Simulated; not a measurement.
# Si2Ru: single points about a listed cell, part 2 of 2

Aim: see how energy, forces, stress and gap of Si2Ru answer to moves of single atoms, further strains and shifts, swapped elements, distortions that keep the symmetry, other functionals. Nothing is relaxed unless a step says so.

DFT PBEsol, scalar-relativistic, plane waves, PAW.

## 6. A single atom displaced

Against the listed cell: atom 2 (Si) moved by 0.38 Å.

Contents of input.yaml:

```yaml
crystal:
  lattice:
    - [0.0, 2.841294, 2.841294]
    - [2.841294, 0.0, 2.841294]
    - [2.841294, 2.841294, 0.0]
  atoms:
    - { symbol: Si, position: [0.25, 0.25, 0.25] }
    - { symbol: Si, position: [0.815991059, 0.815991059, 0.684008941] }
    - { symbol: Ru, position: [0.0, 0.0, 0.0] }
basis:
  ecutwfc: 420
kpoints:
  mp_grid: { grid: [12, 12, 12] }
hamiltonian:
  xc: pbesol
scf:
  occupations: { method: gaussian, width: 0.1 }
output:
  forces: true
  stress: true
  eigenvalues: true
```

Run with:

```bash
dft run input.yaml --threads 1 --pin off --max-ram 1331MiB --backend cpu --events-out ev --progress --plain --runs-dir out
```

What it wrote, cut to the lines that bear on the results:

```text
Warning: RAYON_NUM_THREADS=1 ignored (pool sized by the plan → 1); use --threads N
[...]
Pseudopotentials: kind: paw
Pseudopotential: Si, paw, valence charge 4, recommended cutoff 420 eV (normal), Si.paw
Pseudopotential: Ru, paw, valence charge 16, recommended cutoff 420 eV (normal), Ru.paw
Functional definition: PBEsol
[...]
Crystal: 3 atoms, lattice volume = 45.875 Å³
Basis set: ecut = 420 eV, 893 PW (Γ), exchange–correlation on 54×54×54 points (8 copies of the dense FFT grid, shifted against one another)
Bands: 16, of which v1, the nominal top of the filled ones, is band 12 counted from 1 (11 counted from 0)
Symmetry: 4 space group operations
Space group: Imm2 (ITA 44), of the structure as read, at distance tolerance 3.6e-5 Å
k-points: 280 of 1728 (time reversal used)
[...]
SCF iter   1: F=—  HF=-7059.965444 eV  |F-HF|=—  |Δ(HF+E_count)|=         —  Δρ=4.04e-3  dr2=4.33e-3  ethr=1.77e-3  ⟨swp⟩=5.1  Hψ=24221  notcnv=0
[...]
SCF iter   6: F=-7059.964117 eV  HF=-7059.964117 eV  |F-HF|=2.34e-8  |Δ(HF+E_count)|=   2.02e-7  Δρ=1.00e-5  dr2=8.63e-8  ethr=4.17e-10  ⟨swp⟩=6.3  Hψ=22034  notcnv=0
[...]
SCF converged after 6 iterations
Free energy (F): -7059.964117 eV
[...]
E sigma→0 (E₀):  -7059.959111 eV
Entropy (-TS):   -0.010011 eV (-3.337 meV/atom)
Fermi energy:    12.948164 eV
[...]
--- Forces (eV/Å), atoms counted from 1 ---
  atom   1  Si    -0.00000000     0.00000000     0.93964566
  atom   2  Si     0.00000000    -0.00000000    -2.45356391
  atom   3  Ru    -0.00000000     0.00000000     1.51388581
[...]
--- Stress (GPa, compression-positive) ---
        1.540561      14.873668       0.000000
       14.873668       1.540561      -0.000000
        0.000000      -0.000000       1.819631
  P = ⅓ Tr σ = 1.6336 GPa (16.336 kbar)
--- Band table (eV; the first three rows and the last of 280) ---
  k-point 0: bands = ["-59.2243", "-29.4784", "-29.3052", "-29.2693", "0.7472", "7.6088", "7.8238", "8.2973", "10.5781", "10.7679", "11.6212", "15.6408", "16.0315", "17.3086", "17.4706", "17.7386"]
[...]
```

Wall time 33 s (1 thread of an x86-64 CPU, shared host); peak memory 0.52 GiB.

Sizes of the forces (eV/Å): Si1 0.94, Si2 2.45, Ru3 1.51.

## 7. A distortion of lower symmetry

Against the listed cell: strain xx, yy, zz, yz, xz, xy = -3.9, +5.1, -3.9, +0.0, +0.0, +0.0 %.

Contents of input.yaml:

```yaml
crystal:
  lattice:
    - [0.0, 2.9864272975, 2.7307108375]
    - [2.7307108375, 0.0, 2.7307108375]
    - [2.7307108375, 2.9864272975, 0.0]
  atoms:
    - { symbol: Si, position: [0.25, 0.25, 0.25] }
    - { symbol: Si, position: [0.75, 0.75, 0.75] }
    - { symbol: Ru, position: [0.0, 0.0, 0.0] }
basis:
  ecutwfc: 420
kpoints:
  mp_grid: { grid: [12, 12, 12] }
hamiltonian:
  xc: pbesol
scf:
  occupations: { method: gaussian, width: 0.1 }
output:
  forces: true
  stress: true
  eigenvalues: true
```

Run with:

```bash
dft run input.yaml --threads 1 --pin off --max-ram 1331MiB --backend cpu --events-out ev --progress --plain --runs-dir out
```

What it wrote, cut to the lines that bear on the results:

```text
Warning: RAYON_NUM_THREADS=1 ignored (pool sized by the plan → 1); use --threads N
[...]
Pseudopotentials: kind: paw
Pseudopotential: Si, paw, valence charge 4, recommended cutoff 420 eV (normal), Si.paw
Pseudopotential: Ru, paw, valence charge 16, recommended cutoff 420 eV (normal), Ru.paw
Functional definition: PBEsol
[...]
Crystal: 3 atoms, lattice volume = 44.538 Å³
Basis set: ecut = 420 eV, 885 PW (Γ), exchange–correlation on 60×54×60 points (8 copies of the dense FFT grid, shifted against one another)
Bands: 16, of which v1, the nominal top of the filled ones, is band 12 counted from 1 (11 counted from 0)
Symmetry: 16 space group operations
Space group: I4/mmm (ITA 139), of the structure as read, at distance tolerance 3.5e-5 Å
k-points: 163 of 1728
[...]
SCF iter   1: F=—  HF=-7060.410457 eV  |F-HF|=—  |Δ(HF+E_count)|=         —  Δρ=3.74e-3  dr2=2.83e-3  ethr=1.77e-3  ⟨swp⟩=5.1  Hψ=13992  notcnv=0
[...]
SCF iter   6: F=-7060.409682 eV  HF=-7060.409682 eV  |F-HF|=5.39e-9  |Δ(HF+E_count)|=   4.91e-7  Δρ=8.86e-6  dr2=2.19e-8  ethr=4.17e-10  ⟨swp⟩=4.6  Hψ=12888  notcnv=0
[...]
SCF converged after 6 iterations
Free energy (F): -7060.409682 eV
[...]
E sigma→0 (E₀):  -7060.404362 eV
Entropy (-TS):   -0.010640 eV (-3.547 meV/atom)
Fermi energy:    13.428463 eV
[...]
--- Forces (eV/Å), atoms counted from 1 ---
  atom   1  Si     0.00000000    -0.00000000     0.00000000
  atom   2  Si    -0.00000000     0.00000000    -0.00000000
  atom   3  Ru     0.00000000    -0.00000000     0.00000000
[...]
--- Stress (GPa, compression-positive) ---
       -0.680172      -0.000000       0.000000
       -0.000000       1.330627       0.000000
        0.000000       0.000000      -0.680172
  P = ⅓ Tr σ = -0.0099 GPa (-0.099 kbar)
--- Band table (eV; the first three rows and the last of 163) ---
  k-point 0: bands = ["-58.7506", "-28.9563", "-28.8273", "-28.8273", "1.1193", "8.2174", "8.2174", "8.5847", "10.8245", "11.4280", "12.2762", "16.2149", "17.2528", "18.0849", "18.0849", "18.2973"]
[...]
```

Run time: 12 s. Hardware: 1 thread of an x86-64 CPU, shared host; peak memory 0.41 GiB.

## 8. Substitution of an element, cell strained: Ru → Ag, first probe

The change: Ag takes all sites of Ru, and lengths are scaled by 0.998 as a first guess of the size; strain xx, yy, zz, yz, xz, xy = +0.5, +0.5, +0.5, +0.0, +0.0, +0.0 %.

Contents of input.yaml:

```yaml
crystal:
  lattice:
    - [0.0, 2.8518092276, 2.8518092276]
    - [2.8518092276, 0.0, 2.8518092276]
    - [2.8518092276, 2.8518092276, 0.0]
  atoms:
    - { symbol: Si, position: [0.25, 0.25, 0.25] }
    - { symbol: Si, position: [0.75, 0.75, 0.75] }
    - { symbol: Ag, position: [0.0, 0.0, 0.0] }
basis:
  ecutwfc: 420
kpoints:
  mp_grid: { grid: [6, 6, 6] }
hamiltonian:
  xc: pbesol
scf:
  occupations: { method: gaussian, width: 0.1 }
output:
  forces: true
  stress: true
  eigenvalues: true
```

Run with:

```bash
dft run input.yaml --threads 1 --pin off --max-ram 1331MiB --backend cpu --events-out ev --progress --plain --runs-dir out
```

What it wrote, cut to the lines that bear on the results:

```text
Warning: RAYON_NUM_THREADS=1 ignored (pool sized by the plan → 1); use --threads N
[...]
Pseudopotentials: kind: paw
Pseudopotential: Si, paw, valence charge 4, recommended cutoff 420 eV (normal), Si.paw
Pseudopotential: Ag, paw, valence charge 19, recommended cutoff 420 eV (normal), Ag.paw
Functional definition: PBEsol
[...]
Crystal: 3 atoms, lattice volume = 46.386 Å³
Basis set: ecut = 420 eV, 893 PW (Γ), exchange–correlation on 54×54×54 points (8 copies of the dense FFT grid, shifted against one another)
Bands: 18, of which v1, the nominal top of the filled ones, is band 14 counted from 1 (13 counted from 0)
Symmetry: 48 space group operations
Space group: Fm-3m (ITA 225), of the structure as read, at distance tolerance 3.6e-5 Å
k-points: 16 of 216
[...]
SCF iter   1: F=—  HF=-8763.488370 eV  |F-HF|=—  |Δ(HF+E_count)|=         —  Δρ=7.93e-3  dr2=2.44e-2  ethr=1.77e-3  ⟨swp⟩=5.2  Hψ=1411  notcnv=0
[...]
SCF iter   6: F=-8763.482539 eV  HF=-8763.482539 eV  |F-HF|=0.00e0  |Δ(HF+E_count)|=  9.28e-10  Δρ=2.74e-7  dr2=2.68e-11  ethr=6.64e-12  ⟨swp⟩=2.4  Hψ=904  notcnv=0
[...]
SCF converged after 6 iterations
Free energy (F): -8763.482539 eV
[...]
E sigma→0 (E₀):  -8763.477922 eV
Entropy (-TS):   -0.009234 eV (-3.078 meV/atom)
Fermi energy:    13.694220 eV
[...]
--- Forces (eV/Å), atoms counted from 1 ---
  atom   1  Si    -0.00000000     0.00000000    -0.00000000
  atom   2  Si     0.00000000     0.00000000    -0.00000000
  atom   3  Ag    -0.00000000     0.00000000     0.00000000
[...]
--- Stress (GPa, compression-positive) ---
       20.694973       0.000000       0.000000
       -0.000000      20.694973      -0.000000
       -0.000000       0.000000      20.694973
  P = ⅓ Tr σ = 20.6950 GPa (206.950 kbar)
--- Band table (eV; the first three rows and the last of 16) ---
  k-point 0: bands = ["-80.7369", "-44.2260", "-44.2260", "-44.2260", "0.3764", "5.4487", "5.4487", "5.4487", "6.7098", "6.7098", "11.4544", "14.8504", "14.8504", "14.8504", "15.7886", "15.7886", "15.7886", "17.2077"]
[...]
```

Run time: 2.2 s. Hardware: 1 thread of an x86-64 CPU, shared host; peak memory 0.31 GiB.

## 9. Substitution of an element, cell strained: Ru → Ag

input.yaml, as its differences from that of step 8:

```diff
@@ -12,3 +12,3 @@
 kpoints:
-  mp_grid: { grid: [6, 6, 6] }
+  mp_grid: { grid: [12, 12, 12] }
 hamiltonian:
@@ -21 +21,2 @@
   eigenvalues: true
+  populations: true
```

Run with:

```bash
dft run input.yaml --threads 1 --pin off --max-ram 1331MiB --backend cpu --events-out ev --progress --plain --runs-dir out
```

What it wrote, cut to the lines that bear on the results:

```text
Warning: RAYON_NUM_THREADS=1 ignored (pool sized by the plan → 1); use --threads N
[...]
Pseudopotentials: kind: paw
Pseudopotential: Si, paw, valence charge 4, recommended cutoff 420 eV (normal), Si.paw
Pseudopotential: Ag, paw, valence charge 19, recommended cutoff 420 eV (normal), Ag.paw
Functional definition: PBEsol
[...]
Crystal: 3 atoms, lattice volume = 46.386 Å³
Basis set: ecut = 420 eV, 893 PW (Γ), exchange–correlation on 54×54×54 points (8 copies of the dense FFT grid, shifted against one another)
Bands: 18, of which v1, the nominal top of the filled ones, is band 14 counted from 1 (13 counted from 0)
Symmetry: 48 space group operations
Space group: Fm-3m (ITA 225), of the structure as read, at distance tolerance 3.6e-5 Å
k-points: 72 of 1728
[...]
SCF iter   1: F=—  HF=-8763.495909 eV  |F-HF|=—  |Δ(HF+E_count)|=         —  Δρ=7.61e-3  dr2=2.24e-2  ethr=1.77e-3  ⟨swp⟩=5.2  Hψ=6416  notcnv=0
[...]
SCF converged after 6 iterations
Free energy (F): -8763.490701 eV
[...]
E sigma→0 (E₀):  -8763.486240 eV
Entropy (-TS):   -0.008922 eV (-2.974 meV/atom)
Fermi energy:    13.701937 eV
[...]
--- Forces (eV/Å), atoms counted from 1 ---
  atom   1  Si    -0.00000000    -0.00000000     0.00000000
  atom   2  Si     0.00000000    -0.00000000    -0.00000000
  atom   3  Ag     0.00000000    -0.00000000    -0.00000000
[...]
--- Stress (GPa, compression-positive) ---
       21.173811       0.000000      -0.000000
       -0.000000      21.173811       0.000000
       -0.000000       0.000000      21.173811
  P = ⅓ Tr σ = 21.1738 GPa (211.738 kbar)
--- Band table (eV; the first three rows and the last of 72) ---
  k-point 0: bands = ["-80.7258", "-44.2155", "-44.2155", "-44.2155", "0.3809", "5.4570", "5.4570", "5.4570", "6.7160", "6.7160", "11.4632", "14.8573", "14.8573", "14.8573", "15.7929", "15.7929", "15.7929", "17.2103"]
[...]
--- Löwdin populations: 3 sites ---
  site symbol       q [e]
     0     Si      4.2736
     1     Si      4.2736
     2     Ag     18.1451
  spilling = 0.011393 (of n_electrons = 27.000000)
```

Run time: 7.4 s. Hardware: 1 thread of an x86-64 CPU, shared host; peak memory 0.35 GiB.

Site by site:

| atom | Löwdin electrons |
| --- | --- |
| Si1 | 4.27 |
| Si2 | 4.27 |
| Ag3 | 18.15 |

The Löwdin counts miss 0.31 of the 27 electrons, which the atomic orbitals do not span, so they are no charges.

## 10. All points side by side

The summary covers parts 1 to 2.

```
step                                                case  energy (meV/atom)  pressure (GPa)  largest force (eV/Å)  gap on the mesh (eV)
   2                a distortion that keeps the symmetry               +0.0             7.3                  0.00                  0.00
   3                      a distortion of lower symmetry            +348.2*            29.7                  3.33                  0.00
   4     another functional, on a distorted cell: r2SCAN                n/a            15.5                  0.00                  0.00
   5                          a change within a subgroup             +185.3            14.5                  2.03                  0.00
   6                             a single atom displaced             +129.2             1.6                  2.45                  0.00
   7                      a distortion of lower symmetry              -19.2             0.0                  0.00                  0.00
   9  substitution of an element, cell strained: Ru → Ag                n/a            21.2                  0.00                  0.00
```

Energies are counted from step 2, with the smearing taken to zero; a star marks another k mesh, which can shift energies by itself, so starred rows don't rank against the others. Other atoms or functionals have another zero of energy (n/a). A gap of 0.00 means none on the mesh at this level.

Among the distorted cells of the listed formula and level the largest force, 3.33 eV/Å, comes in step 3, shared by 2 atoms. The distorted cells of the listed formula and level show no gap on the mesh.
